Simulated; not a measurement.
# PtF2: one candidate of a structure search, part 3 of 3

Where does this trial cell of PtF2 go when cell and atoms are let free?

DFT PBE, scalar-relativistic, plane waves, PAW. The steps go on from the part before.

## 5. Final relaxation

The end of the coarse run is made exact in the group found at a tolerance of 0.06 Å and reduced to its primitive cell.

input.yaml

```yaml
crystal:
  lattice:
    - [0.0, 4.8663370458, 4.8663370458]
    - [4.8663370458, 0.0, 4.8663370458]
    - [4.8663370458, 4.8663370458, 0.0]
  atoms:
    - { symbol: Pt, position: [0.75, 0.75, 0.75] }
    - { symbol: Pt, position: [0.5, 0.5, 0.5] }
    - { symbol: F, position: [0.625, 0.625, 0.125] }
    - { symbol: F, position: [0.625, 0.125, 0.625] }
    - { symbol: F, position: [0.625, 0.625, 0.625] }
    - { symbol: F, position: [0.125, 0.625, 0.625] }
basis:
  ecutwfc: 420
kpoints:
  mp_grid: { grid: [8, 8, 8] }
hamiltonian:
  xc: pbe
scf:
  occupations: { method: gaussian, width: 0.1 }
output:
  forces: true
  stress: true
  eigenvalues: true
  write_density: true
  write_potential: true
  elf: true
  volumetric_format: npy
relax:
  adjacent_minimum: "off"
  f_tol: 0.01
  max_steps: 80
  cell: { stress_tol: 0.05 }
```

Command:

```
dft run input.yaml --threads 1 --pin off --max-ram 2560MiB --backend cpu --events-out ev --progress --plain --runs-dir out
```

Output, cut to the lines that bear on the results:

```text
Warning: RAYON_NUM_THREADS=1 ignored (pool sized by the plan → 1); use --threads N
[...]
Pseudopotentials: kind: paw
Pseudopotential: Pt, paw, valence charge 18, recommended cutoff 420 eV (normal), Pt.paw
Pseudopotential: F, paw, valence charge 7, recommended cutoff 420 eV (normal), F.paw
Functional definition: PBE
[...]
Crystal: 6 atoms, lattice volume = 230.482 Å³
Basis set: ecut = 420 eV, 4573 PW (Γ), exchange–correlation on 96×96×96 points (8 copies of the dense FFT grid, shifted against one another)
[...]
WARN: The output density's exchange-correlation potential varies sharply where the density is thin. Do not read a vacuum level from v_tot or v_xc, or from such a field of the output density. On a cell that repeats whose density bears no net charge and no dipole along the vacuum's axis use [...]
  F+E_penalty+E_count = -28270.26249945 eV   max|allowed force component| = 3.508e-17 eV/Å   (the final SCF, on the basis selected at the relaxed cell)
  cell:  # Å, volume = 230.8430 Å³
    - [1.9107645123358464e-34, 4.868878452346516, 4.868878452346516]
    - [4.868878452346516, -1.0190744065791179e-34, 4.868878452346516]
    - [4.868878452346516, 4.868878452346516, 1.9107645123358464e-34]
  atoms:
    - { symbol: Pt, position: [0.75, 0.75, 0.75] }
    - { symbol: Pt, position: [0.5, 0.5, 0.5] }
    - { symbol: F, position: [0.625, 0.625, 0.1250000000000001] }
    - { symbol: F, position: [0.625, 0.1250000000000001, 0.625] }
    - { symbol: F, position: [0.625, 0.625, 0.625] }
    - { symbol: F, position: [0.1250000000000001, 0.625, 0.625] }
```

Wall time 47 s (1 thread of Arm Neoverse V1, shared host); peak memory 0.55 GiB.

The steps of the relaxation:

| step | energy from step 1 (eV/cell) | largest force component (eV/Å) | pressure (GPa) | volume (Å³) |
| --- | --- | --- | --- | --- |
| 1 | 0.0000 | 0.0000 | 0.07 | 230.48 |
| 2 | 0.0004 | 0.0000 | 0.01 | 230.84 |
| 3 | -0.0002 | 0.0000 | 0.02 | 230.84 |

Step 1 is the start. Step 3 repeats the geometry before it on a plane-wave basis chosen anew for that cell, so its energy need not be comparable with the rows above.

Lengths and angles in the start's conventional setting:

|  | before | after | change |
| --- | --- | --- | --- |
| a (Å) | 9.733 | 9.738 | +0.1 % |
| b (Å) | 9.733 | 9.738 | +0.1 % |
| c (Å) | 9.733 | 9.738 | +0.1 % |
| volume (Å³/atom) | 38.41 | 38.47 | +0.2 % |
| shortest distance (Å) | 2.107 | 2.108 | +0.1 % |
| space group (0.01 Å) | Fd-3m | Fd-3m | same |

The run keeps the 48 symmetry operations of the start, so it could not have lowered the symmetry.

The maps below are laid out on this run's own conventional cell (a, b, c = 9.738, 9.738, 9.738 Å).

Density in a lattice plane of the grid's cell (edges 9.74 and 9.74 Å, at 0.125 of the third edge), which holds F.

Values in e/Å³, 12 rows by 12 columns:
```
0.00 0.00 0.01 0.07 2.47 2.30 0.15 0.04 0.01 0.00 0.00 0.00
0.00 0.01 0.04 0.15 2.42 2.47 0.06 0.01 0.00 0.00 0.00 0.00
0.01 0.07 0.15 0.32 0.15 0.07 0.01 0.00 0.00 0.00 0.00 0.00
0.06 2.47 2.43 0.15 0.04 0.01 0.00 0.00 0.00 0.00 0.00 0.01
0.15 2.30 2.47 0.07 0.01 0.00 0.00 0.00 0.00 0.00 0.01 0.04
0.33 0.15 0.06 0.01 0.00 0.00 0.00 0.00 0.00 0.01 0.06 0.15
0.15 0.04 0.01 0.00 0.00 0.00 0.00 0.00 0.01 0.07 2.47 2.30
0.06 0.01 0.00 0.00 0.00 0.00 0.00 0.01 0.04 0.15 2.42 2.47
0.01 0.00 0.00 0.00 0.00 0.00 0.01 0.07 0.15 0.32 0.15 0.07
0.00 0.00 0.00 0.00 0.00 0.01 0.06 2.47 2.43 0.15 0.04 0.01
0.00 0.00 0.00 0.00 0.01 0.04 0.15 2.30 2.47 0.07 0.01 0.00
0.00 0.00 0.00 0.01 0.06 0.15 0.33 0.15 0.06 0.01 0.00 0.00
```
Columns run along the first of these edges and rows up along the second, over one cell in 12 and 12 even steps from the bottom left corner. Atoms in the plane (fractional): F at (0.38, 0.88), F at (0.88, 0.38), F at (0.12, 0.62), F at (0.62, 0.12).

ELF in the same plane.

Ten even steps from ' ' (0.00) to '@' (0.82):
```
            ..++%%%%++..::::..                  
            ::%%@@%%@@**......                  
          ....**@@%%@@%%..                      
        ..::::..++%%%%++..                      
  ........::--::........                        
..++%%%%++..::::..                              
..%%@@%%@@**....                                
..**@@%%@@%%::                              ....
::..++%%%%++..                              ..::
==::........                          ........::
::::..                              ..++%%%%++..
......                              ::%%@@%%@@**
..                                ....**@@%%@@%%
..                              ..::::..++%%%%++
                          ........::--::........
                        ..++%%%%++..::::..      
                        ..%%@@%%@@**....        
                    ......**@@%%@@%%::          
                    ..::::..++%%%%++..          
              ........::==::........            
```
Columns run along the first of these edges and rows up along the second, over one cell in 24 and 20 even steps from the bottom left corner. Atoms in the plane (fractional): F at (0.38, 0.88), F at (0.88, 0.38), F at (0.12, 0.62), F at (0.62, 0.12).

Both are smooth fields of the valence electrons: close to the nuclei they are not physical.

Maxima of ELF outside the ion cores: 0.84 beside F, off the lines to its neighbours, 0.6 Å from F.

## 6. A further run, with the input changed

input.yaml

```yaml
crystal:
  lattice:
    - [0.0, 4.8688784523, 4.8688784523]
    - [4.8688784523, 0.0, 4.8688784523]
    - [4.8688784523, 4.8688784523, 0.0]
  atoms:
    - { symbol: Pt, position: [0.75, 0.75, 0.75] }
    - { symbol: Pt, position: [0.5, 0.5, 0.5] }
    - { symbol: F, position: [0.625, 0.625, 0.125] }
    - { symbol: F, position: [0.625, 0.125, 0.625] }
    - { symbol: F, position: [0.625, 0.625, 0.625] }
    - { symbol: F, position: [0.125, 0.625, 0.625] }
basis:
  ecutwfc: 420
kpoints:
  mp_grid: { grid: [8, 8, 8] }
hamiltonian:
  xc: pbe
scf:
  occupations: { method: fermi_dirac, width: 0.3 }
  n_extra_bands: 0
  max_iter: 60
output:
  forces: true
  eigenvalues: true
  stress: true
```

Command:

```
dft run input.yaml --threads 1 --pin off --max-ram 2560MiB --backend cpu --events-out ev --progress --plain --runs-dir out
```

Output:

```text
Error: inconsistent input (scf.n_extra_bands, scf.occupations.method): n_bands = 32 leaves no empty band above the 32 bands per channel that the deck's 64 electrons occupy, and the occupations search for the Fermi level (a smearing at a finite width, or tetrahedra): a level found among occupied bands alone can fill a metal as an insulator; raise scf.n_extra_bands until at least 33 bands are solved (omitted, it auto-derives to 45) (see scf.n_extra_bands in the input reference)
```

Wall time 0.07 s (1 thread of Arm Neoverse V1, shared host); peak memory 0.071 GiB.

## 7. Why it ended so

The program refused the input before any cycle. Its message: «inconsistent input (scf.n_extra_bands, scf.occupations.method): n_bands = 32 leaves no empty band above the 32 bands per channel that the deck's 64 electrons occupy ...»

The suspect setting: scf.occupations.method is fermi_dirac; scf.occupations.width is 0.3; scf.n_extra_bands is 0. The band count leaves no room above the highest filled state.


## 8. Outcome

What follows sums up all 3 parts. Changes of volume or cell count from the first structure of part 1.

| quantity | value |
| --- | --- |
| symmetry at the end (tolerance 0.05 Å) | space group Fd-3m (No. 227) |
| conventional cell | a = 9.738 Å, b = 9.738 Å, c = 9.738 Å, α = 90.00°, β = 90.00°, γ = 90.00° |
| volume | 38.47 Å³/atom |
| energy over the elements (uncorrected; H, N, O, F and Cl as molecules) | -0.31 eV/atom |
| gap on the mesh | none (metal) |

**Reading.** The space group Fd-3m (No. 227) is kept, and the volume per atom grows by 120.5 % from the first guess. It lies below the elements, which doesn't yet make it stable: competing phases were not computed in this session. No finished test with a distortion of lower symmetry is shown, so the end may be a saddle point. Spin-orbit coupling is left out, which matters for the bands of Pt. Other magnetic orders were not searched.
